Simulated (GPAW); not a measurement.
# Al2Pd (Fm-3m) in GPAW: settings compared

Aim: see how the results for Al2Pd move with the level of theory and the settings. Levels: PBEsol, LDA. Tasks: band structure, equation of state.

All numbers are computed with GPAW 26.7.0; they aren't measurements. Logs are shortened: lines on timing, memory, paths and dates and some standing lists are left out, and cuts for length are marked. The log counts tension as positive stress, the text compression.

## 1. Starting point

The structure is cubic, space group Fm-3m (No. 225). Conventional cell: a = 5.899 Å, b = 5.899 Å, c = 5.899 Å, α = 90.00°, β = 90.00°, γ = 90.00°. Pd (site symmetry m-3m) has 8 Al at 2.55 Å as nearest neighbours. Around Al (site symmetry -43m) lie 4 Pd at 2.55 Å.

The cell comes from a database or a generator and needn't be the stable form of this composition.

## 2. Band structure, PBEsol

run.py

```python
from ase import Atoms
from ase.dft.bandgap import bandgap
from ase.io import write
from ase.units import GPa
from gpaw import GPAW, PW, setup_paths

setup_paths.insert(0, '.')

atoms = Atoms(['Pd', 'Al', 'Al'],
              cell=[[0.0, 2.9495355677, 2.9495355677],
                    [2.9495355677, 0.0, 2.9495355677],
                    [2.9495355677, 2.9495355677, 0.0]],
              scaled_positions=[[0.0, 0.0, 0.0],
                                [0.75, 0.75, 0.75],
                                [0.25, 0.25, 0.25]],
              pbc=True)

calc = GPAW(mode=PW(600),
            xc='PBEsol',
            kpts={'size': (8, 8, 8), 'gamma': True},
            occupations={'name': 'fermi-dirac', 'width': 0.05},
            nbands=23,
            convergence={'density': 1e-05, 'energy': 1e-05},
            maxiter=150,
            txt='gpaw.txt')
atoms.calc = calc
energy = atoms.get_potential_energy()
forces = atoms.get_forces()
stress = atoms.get_stress()
calc.write('gs.gpw')
write('result.traj', atoms)
print(f'Energy: {energy:.6f} eV')
print('Forces (eV/A):')
print(forces.round(4))
print('Stress (GPa):', (stress / GPa).round(3))
print('Fermi level:', round(calc.get_fermi_level(), 4), 'eV')
print(f'Gap: {bandgap(calc)[0]:.4f} eV, direct: {bandgap(calc, direct=True)[0]:.4f} eV')

path = atoms.cell.bandpath('GXWKGLUWLK,UX', npoints=80, eps=1e-4)
bs_calc = calc.fixed_density(kpts=path, symmetry='off', nbands=36,
                             convergence={'bands': 'CBM+6.0', 'eigenstates': 1e-6}, txt='bands.txt')
bs = bs_calc.band_structure()
bs.write('bs.json')
print(f'Gap on the path: {bandgap(bs_calc)[0]:.4f} eV')
```

Potentials or basis: PAW data sets generated in the run's folder for this functional, pw.

The run is started by

```console
> gpaw-setup -f PBEsol Al Pd
> OMP_NUM_THREADS=1 python run.py
```

gpaw.txt:

```text
__  _  _
 | _ |_)|_||  |
 |__||  | ||/\| - 26.7.0

Input parameters:
  mode=PW(ecut=600.0),
  convergence={'density': 1e-05, 'energy': 1e-05},
  kpts=MonkhorstPack(size=(8, 8, 8), gamma=True),
  maxiter=150,
  nbands=23,
  occupations=Occupations(name='fermi-dirac', width=0.05),
  xc=XC(name='PBEsol')

Diagonalizing LCAO Hamiltonian
Converting LCAO to pw mode

                     Al

            Al

       Pd

Atoms  # Å, Bohr magnetons
|   | symbol |        x |        y |        z |    initial magnetic moments |
|---|--------|----------|----------|----------|-----------------------------|
| 0 |     Pd | 0.000000 | 0.000000 | 0.000000 | ( 0.0000,  0.0000,  0.0000) |
| 1 |     Al | 4.424303 | 4.424303 | 4.424303 | ( 0.0000,  0.0000,  0.0000) |
| 2 |     Al | 1.474768 | 1.474768 | 1.474768 | ( 0.0000,  0.0000,  0.0000) |

Unit cell  # Å
| periodic |        x |        y |        z |  lengths |    angles |
|----------|----------|----------|----------|----------|-----------|
|      yes | 0.000000 | 2.949536 | 2.949536 | 4.171273 | 60.000000 |
|      yes | 2.949536 | 0.000000 | 2.949536 | 4.171273 | 60.000000 |
|      yes | 2.949536 | 2.949536 | 0.000000 | 4.171273 | 60.000000 |

Number of symmetries: 48
Symmetry operations  # r_c * U_cc + t_c -> r_c
|    | kind |            matrix            |
|----|------|------------------------------|
|  0 |  σ   |  1, 0, 0,  1, 0,-1,  1,-1, 0 |
|  1 |  C2  |  1, 0, 0,  1,-1, 0,  1, 0,-1 |
|  2 |  E   |  1, 0, 0,  0, 1, 0,  0, 0, 1 |
|  3 |  σ   |  1, 0, 0,  0, 0, 1,  0, 1, 0 |
|  4 |  C4  |  1, 0,-1,  1, 0, 0,  1,-1, 0 |
|  5 |  S6  |  1, 0,-1,  1,-1, 0,  1, 0, 0 |
|  6 |  σ   |  1, 0,-1,  0, 1,-1,  0, 0,-1 |
|  7 |  C3  |  1, 0,-1,  0, 0,-1,  0, 1,-1 |
|  8 |  S6  |  1,-1, 0,  1, 0, 0,  1, 0,-1 |
|  9 |  C4  |  1,-1, 0,  1, 0,-1,  1, 0, 0 |
| 10 |  C3  |  1,-1, 0,  0,-1, 1,  0,-1, 0 |
| 11 |  σ   |  1,-1, 0,  0,-1, 0,  0,-1, 1 |
| 12 |  σ   |  0, 1, 0,  1, 0, 0,  0, 0, 1 |
| 13 |  C4  |  0, 1, 0,  0, 1,-1, -1, 1, 0 |
| 14 |  C3  |  0, 1, 0,  0, 0, 1,  1, 0, 0 |
| 15 |  S6  |  0, 1, 0, -1, 1, 0,  0, 1,-1 |
| 16 |  C2  |  0, 1,-1,  1, 0,-1,  0, 0,-1 |
| 17 |  σ   |  0, 1,-1,  0, 1, 0, -1, 1, 0 |
| 18 |  S4  |  0, 1,-1,  0, 0,-1,  1, 0,-1 |
| 19 |  C4  |  0, 1,-1, -1, 1, 0,  0, 1, 0 |
| 20 |  C3  |  0, 0, 1,  1, 0, 0,  0, 1, 0 |
| 21 |  σ   |  0, 0, 1,  0, 1, 0,  1, 0, 0 |
| 22 |  S6  |  0, 0, 1,  0,-1, 1, -1, 0, 1 |
| 23 |  C4  |  0, 0, 1, -1, 0, 1,  0,-1, 1 |
| 24 |  S4  |  0, 0,-1,  1, 0,-1,  0, 1,-1 |
| 25 |  C3  |  0, 0,-1,  0, 1,-1,  1, 0,-1 |
| 26 |  C2  |  0, 0,-1,  0,-1, 0, -1, 0, 0 |
| 27 |  S6  |  0, 0,-1, -1, 0, 0,  0,-1, 0 |
| 28 |  S4  |  0,-1, 1,  1,-1, 0,  0,-1, 0 |
| 29 |  C4  |  0,-1, 1,  0, 0, 1, -1, 0, 1 |
| 30 |  C2  |  0,-1, 1,  0,-1, 0,  1,-1, 0 |
| 31 |  σ   |  0,-1, 1, -1, 0, 1,  0, 0, 1 |
| 32 |  C3  |  0,-1, 0,  1,-1, 0,  0,-1, 1 |
| 33 |  S6  |  0,-1, 0,  0, 0,-1, -1, 0, 0 |
| 34 |  S4  |  0,-1, 0,  0,-1, 1,  1,-1, 0 |
| 35 |  C2  |  0,-1, 0, -1, 0, 0,  0, 0,-1 |
| 36 |  C2  | -1, 1, 0,  0, 1, 0,  0, 1,-1 |
| 37 |  S6  | -1, 1, 0,  0, 1,-1,  0, 1, 0 |
| 38 |  S4  | -1, 1, 0, -1, 0, 1, -1, 0, 0 |
| 39 |  C3  | -1, 1, 0, -1, 0, 0, -1, 0, 1 |
| 40 |  S6  | -1, 0, 1,  0, 0, 1,  0,-1, 1 |
| 41 |  C2  | -1, 0, 1,  0,-1, 1,  0, 0, 1 |
| 42 |  C3  | -1, 0, 1, -1, 1, 0, -1, 0, 0 |
| 43 |  S4  | -1, 0, 1, -1, 0, 0, -1, 1, 0 |
| 44 |  C2  | -1, 0, 0,  0, 0,-1,  0,-1, 0 |
| 45 |  i   | -1, 0, 0,  0,-1, 0,  0, 0,-1 |
| 46 |  σ   | -1, 0, 0, -1, 1, 0, -1, 0, 1 |
| 47 |  C2  | -1, 0, 0, -1, 0, 1, -1, 1, 0 |

BZ-sampling:
  Number of BZ points: 512
  Number of IBZ points: 29

  Monkhorst-Pack size: [8, 8, 8]
  Monkhorst-Pack shift: [0.0625, 0.0625, 0.0625]

K-points  # in reciprocal-cell coordinates
|     |                                coordinates |     weight |
|-----|--------------------------------------------|------------|
|   0 | (  0.00000000,   0.00000000,   0.00000000) | 0.00195312 |
|   1 | (  0.12500000,   0.12500000,   0.00000000) | 0.01171875 |
|   2 | (  0.12500000,   0.12500000,   0.12500000) | 0.01562500 |
|   3 | (  0.25000000,   0.12500000,   0.12500000) | 0.02343750 |
|   4 | (  0.25000000,   0.25000000,   0.00000000) | 0.01171875 |
|   5 | (  0.25000000,   0.25000000,   0.12500000) | 0.04687500 |
|   6 | (  0.25000000,   0.25000000,   0.25000000) | 0.01562500 |
|   7 | (  0.37500000,   0.25000000,  -0.37500000) | 0.04687500 |
|   8 | (  0.37500000,   0.25000000,   0.12500000) | 0.04687500 |
|   9 | (  0.37500000,   0.25000000,   0.25000000) | 0.04687500 |
| ... |                                            |            |
|  28 | (  0.50000000,   0.50000000,   0.50000000) | 0.00781250 |

Plane wave coefficients: 1732
Cutoff: 600.0 eV

Spin-components: 1 (collinear spins)
Bands:           23
Projectors:      16
Spin-degeneracy: 2
Datatype:        complex128

Parallelization:
  kpt:    1
  domain: 1
  band:   1

Density:
  Valence electrons: 22.0
  Components: 1
  Grid points: [24 24 24]
  Charge: 0.0  # |e|

Potential:
  Grid points: [24 24 24]

species:
  Pd:
    name:    Palladium
    Z:       46.0
    valence: 16
    core:    30
    charge:  0.0  # [|e|]
    compensation charges:
      type: gauss
      rc: 0.38  # [Å]
      lmax: 2
    cutoffs:
      filter: 2.38  # [Å]
      core: 2.28  # [Å]
    projectors
    | kind |    occ | energy [eV] | rcut [Å] |
    |------|--------|-------------|----------|
    |   5s |  0.000 |      -3.290 |    1.228 |
    |   4p |  6.000 |     -51.151 |    1.360 |
    |   5p |  0.000 |      -0.235 |    1.360 |
    |   4d | 10.000 |      -4.049 |    1.228 |
    |    s |        |      23.922 |    1.228 |
    |    d |        |      23.162 |    1.228 |

    Using partial waves for Pd as LCAO basis

  Al:
    name:    Aluminium
    Z:       13.0
    valence: 3
    core:    10
    charge:  0.0  # [|e|]
    compensation charges:
      type: gauss
      rc: 0.34  # [Å]
      lmax: 2
    cutoffs:
      filter: 1.91  # [Å]
      core: 2.36  # [Å]
    projectors
    | kind |    occ | energy [eV] | rcut [Å] |
    |------|--------|-------------|----------|
    |   3s |  2.000 |      -7.715 |    1.085 |
    |   3p |  1.000 |      -2.689 |    1.085 |
    |    s |        |      19.497 |    1.085 |
    |    p |        |      24.522 |    1.085 |
    |    d |        |       0.000 |    1.085 |

    Using partial waves for Al as LCAO basis

Reference energy: -150340.855639  # eV

eigensolver:
  PPCG
  Converge bands: occupied
  niter=2

density mixing:
  MSR1-Mixer
  Pratt-step length: 0.05
  Maximum mixing coefficient: 0.75
  Old densities: 10
  SVD Regularization: 0.005
  Good broyden scale: 1.0
  Trust region scale: 1.0
  Backstep threshold: 4.0
  History deletion threshold: 6.0
  Fourier metric: weight=20.0, sigma=0.015

occupation numbers:
  Fermi-Dirac:
    width: 0.0500  # eV

poisson solver:
  ecut: 4800.0  # eV

xc functional:
  name: PBEsol with 2 nearest neighbor stencil

convergence criteria:
- Maximum integral of absolute [dens]ity change: 1e-05 electrons / valence electron
- Maximum [total energy] change in last 3 cyles: 1e-05 eV / valence electron
- Maximum integral of absolute [eigenst]ate change: 4e-08 eV^2 / valence electron
maximum number of iterations: 150

SCF iterations
|iter     | |      energy | eigst |  dens |
|---------|-|-------------|-------|-------|
|iter:   1| |  -18.326864 | +0.64 |       |
|iter:   2| |  -16.632204 | -1.46 | -0.74 |
|iter:   3| |  -14.666639 | -0.80 | -0.85 |
|iter:   4| |  -14.608176 | -2.35 | -1.33 |
|iter:   5| |  -14.578487 | -2.49 | -1.54 |
|iter:   6| |  -14.578296 | -4.39 | -2.64 |
|iter:   7| |  -14.578343c| -4.80 | -3.07 |
|iter:   8| |  -14.578348c| -6.28 | -3.99 |
|iter:   9| |  -14.578347c| -6.94 | -4.22 |
|iter:  10| |  -14.578347c| -7.90c| -4.69 |
|iter:  11| |  -14.578347c| -8.08c| -5.53c|

Converged in 11 steps
Energy contributions relative to reference atoms: (reference = -150340.855639)

Energy contributions:
  Kinetic:           2.302756
  Coulomb:          -4.846438
  Zero:             -0.055145
  External:          0.000000
  Xc:              -11.973663
  Entropy:          -0.011715
  Spinorbit:         0.000000
  ----------------------------
  Free energy:     -14.584205
  Extrapolated:    -14.578347

dipole moment: (-17.778359, -17.778359, -17.778359)  # |e|*Ang

Fermi level: 6.949
Eigenvalues  # (at kpt = [0.000, 0.000, 0.000])
| band index |      eig [eV] | occ [0-2] |
|------------|---------------|-----------|
|          0 |       -44.093 |     2.000 |
|          1 |       -44.093 |     2.000 |
|          2 |       -44.093 |     2.000 |
|          3 |        -2.633 |     2.000 |
|          4 |         2.133 |     2.000 |
|          5 |         2.133 |     2.000 |
[... 9 lines left out ...]
|         15 |        11.493 |     0.000 |
|         16 |        13.479 |     0.000 |
|        ... |               |           |
|         22 |        20.743 |     0.000 |

No gap
No difference between direct/indirect transitions

Forces  # eV/Ang
|        x |        y |        z |
|----------|----------|----------|
| -0.00000 |  0.00000 | -0.00000 |  # Pd   0
| -0.00000 | -0.00000 | -0.00000 |  # Al   1
|  0.00000 |  0.00000 |  0.00000 |  # Al   2

Stress tensor  # eV/Ang^3
|         x |         y |         z |
|-----------|-----------|-----------|
|  0.002320 | -0.000000 | -0.000000 |
| -0.000000 |  0.002320 | -0.000000 |
| -0.000000 | -0.000000 |  0.002320 |

# Writing to gs.gpw (mode='')
```

It took 93 s on 1 thread of Arm Neoverse V1, shared host; peak memory 0.31 GiB.

What came out:

```yaml
Free_energy: -14.5842 eV
Pressure: -0.4 GPa
Band_gap_along_the_path: none (metal or under the smearing width)
```

Levels at the corners of the path, in eV from the Fermi level:
```tsv
point	band 8	band 9	band 10	band 11	band 12	band 13	band 14	band 15
Γ	-3.72	-3.72	3.19	4.01	4.01	4.01	4.54	4.54
X	-3.79	-3.34	-2.79	-1.45	-1.45	2.18	3.10	8.36
W	-3.79	-3.09	-2.85	-2.85	-1.19	4.83	4.83	6.02
K	-3.67	-3.66	-3.16	-2.10	-0.58	2.68	5.38	6.68
Γ	-3.72	-3.72	3.19	4.01	4.01	4.01	4.54	4.54
L	-3.55	-3.55	-3.35	1.21	1.21	3.88	4.38	4.38
U	-3.67	-3.66	-3.16	-2.10	-0.58	2.68	5.38	6.68
W	-3.79	-3.09	-2.85	-2.85	-1.19	4.83	4.83	6.02
L	-3.55	-3.55	-3.35	1.21	1.21	3.88	4.38	4.38
K	-3.67	-3.66	-3.16	-2.10	-0.58	2.68	5.38	6.68
U	-3.67	-3.66	-3.16	-2.10	-0.58	2.68	5.38	6.68
X	-3.79	-3.34	-2.79	-1.45	-1.45	2.18	3.10	8.36
```

## 3. Band structure, LDA

run.py: that of step 2 with these lines changed.

```diff
@@ -4,5 +4,3 @@
 from ase.units import GPa
-from gpaw import GPAW, PW, setup_paths
-
-setup_paths.insert(0, '.')
+from gpaw import GPAW, PW
 
@@ -18,3 +16,3 @@
 calc = GPAW(mode=PW(600),
-            xc='PBEsol',
+            xc='LDA',
             kpts={'size': (8, 8, 8), 'gamma': True},
```

Potentials or basis: the program's PAW data sets (release 1.2.1) made for this functional, pw.

The run is started by

```console
> OMP_NUM_THREADS=1 python run.py
```

Wall time 88 s (1 thread of Arm Neoverse V1, shared host); peak memory 0.3 GiB.

The run converged. Its results:

| Property | Result |
| --- | --- |
| Free energy | -15.5140 eV |
| Pressure | -3.4 GPa |
| Band gap along the path | none (metal or under the smearing width) |

Levels at the corners of the path, in eV from the Fermi level:
```csv
point,band 7,band 8,band 9,band 10,band 11,band 12,band 13,band 14,band 15,band 16
Γ,-4.82,-3.71,-3.71,3.02,4.02,4.02,4.02,4.54,4.54,4.54
X,-3.81,-3.81,-3.34,-2.81,-1.44,-1.44,2.14,3.15,8.39,10.51
W,-4.43,-3.81,-3.10,-2.85,-2.85,-1.17,4.81,4.81,6.06,6.69
K,-3.95,-3.68,-3.66,-3.17,-2.10,-0.57,2.67,5.40,6.67,8.54
Γ,-4.82,-3.71,-3.71,3.02,4.02,4.02,4.02,4.54,4.54,4.54
L,-4.55,-3.55,-3.55,-3.36,1.20,1.20,3.86,4.40,4.40,5.33
U,-3.95,-3.68,-3.66,-3.17,-2.10,-0.57,2.67,5.40,6.67,8.54
W,-4.43,-3.81,-3.10,-2.85,-2.85,-1.17,4.81,4.81,6.06,6.69
L,-4.55,-3.55,-3.55,-3.36,1.20,1.20,3.86,4.40,4.40,5.33
K,-3.95,-3.68,-3.66,-3.17,-2.10,-0.57,2.67,5.40,6.67,8.54
U,-3.95,-3.68,-3.66,-3.17,-2.10,-0.57,2.67,5.40,6.67,8.54
X,-3.81,-3.81,-3.34,-2.81,-1.44,-1.44,2.14,3.15,8.39,10.51
```

## 4. Equation of state, LDA

run.py

```python
from ase import Atoms
from ase.eos import EquationOfState
from ase.io import Trajectory
from ase.units import GPa
from gpaw import GPAW, PW

atoms = Atoms(['Pd', 'Al', 'Al'],
              cell=[[0.0, 2.9495355677, 2.9495355677],
                    [2.9495355677, 0.0, 2.9495355677],
                    [2.9495355677, 2.9495355677, 0.0]],
              scaled_positions=[[0.0, 0.0, 0.0],
                                [0.75, 0.75, 0.75],
                                [0.25, 0.25, 0.25]],
              pbc=True)

traj = Trajectory('eos.traj', 'w')
volumes, energies = [], []
for x in [0.94, 0.96, 0.98, 1.0, 1.02, 1.04, 1.06]:
    a = atoms.copy()
    a.set_cell(atoms.cell * x**(1 / 3), scale_atoms=True)
    calc = GPAW(mode=PW(600),
                xc='LDA',
                kpts={'size': (8, 8, 8), 'gamma': True},
                occupations={'name': 'fermi-dirac', 'width': 0.05},
                nbands=23,
                convergence={'density': 1e-05, 'energy': 1e-05},
                maxiter=150,
                txt=f'eos-{x:.2f}.txt')
    a.calc = calc
    energies.append(a.get_potential_energy(force_consistent=True))
    volumes.append(a.get_volume())
    p = -a.get_stress()[:3].mean() / GPa
    calc.write(f'eos-{x:.2f}.gpw')
    traj.write(a)
    print(f'{x:.2f} {volumes[-1]:10.4f} A^3 {energies[-1]:14.6f} eV {p:9.3f} GPa', flush=True)

v0, e0, B = EquationOfState(volumes, energies, eos='birchmurnaghan').fit()
print(f'V0 = {v0:.4f} A^3, E0 = {e0:.6f} eV, B0 = {B / GPa:.2f} GPa')
```

The run is started by

```console
> OMP_NUM_THREADS=1 python run.py
```

Run time: 3.1 min. Hardware: 1 thread of Arm Neoverse V1, shared host; peak memory 0.28 GiB.

The run converged. Its results:

- Equilibrium volume: 16.62 Å³/atom
- Bulk modulus: 126 GPa
- Pressure derivative of the bulk modulus: 4.6

Energy against volume, from the lowest point:
| volume (Å³/atom) | energy (meV/atom) |
| --- | --- |
| 16.080 | 6.91 |
| 16.423 | 0.49 |
| 16.765 | 0.00 |
| 17.107 | 4.81 |
| 17.449 | 14.35 |
| 17.791 | 28.11 |
| 18.133 | 45.62 |

## 5. For comparison

An earlier run on the cell as given: functional PBEsol; potentials or basis PAW data sets generated in the run's folder for this functional; cutoff 600 eV; basis pw; k mesh 8 × 8 × 8; occupations fermi-dirac, width 0.05 eV; no spin polarisation.

- Pressure: -0.4 GPa
- Band gap on the k mesh: none (metal or under the smearing width)

## 6. Summary

| task | level | potentials or basis | band path | band points | pressure (GPa) |
| --- | --- | --- | --- | --- | --- |
| band structure | PBEsol | PAW data sets generated in the run's folder for this functional, pw | GXWKGLUWLK,UX | 80 | -0.4 |
| band structure | LDA | the program's PAW data sets (release 1.2.1) made for this functional, pw | GXWKGLUWLK,UX | 80 | -3.4 |
| equation of state | LDA | the program's PAW data sets (release 1.2.1) made for this functional, pw | - | - | - |
| single point | PBEsol | PAW data sets generated in the run's folder for this functional, pw | - | - | -0.4 |

Alike in all rows: no spin polarisation; cell as given; k mesh 8 × 8 × 8; cutoff (eV) 600; smearing fermi-dirac 0.05 eV.

Absolute energies hang on the potentials; compare differences alone.
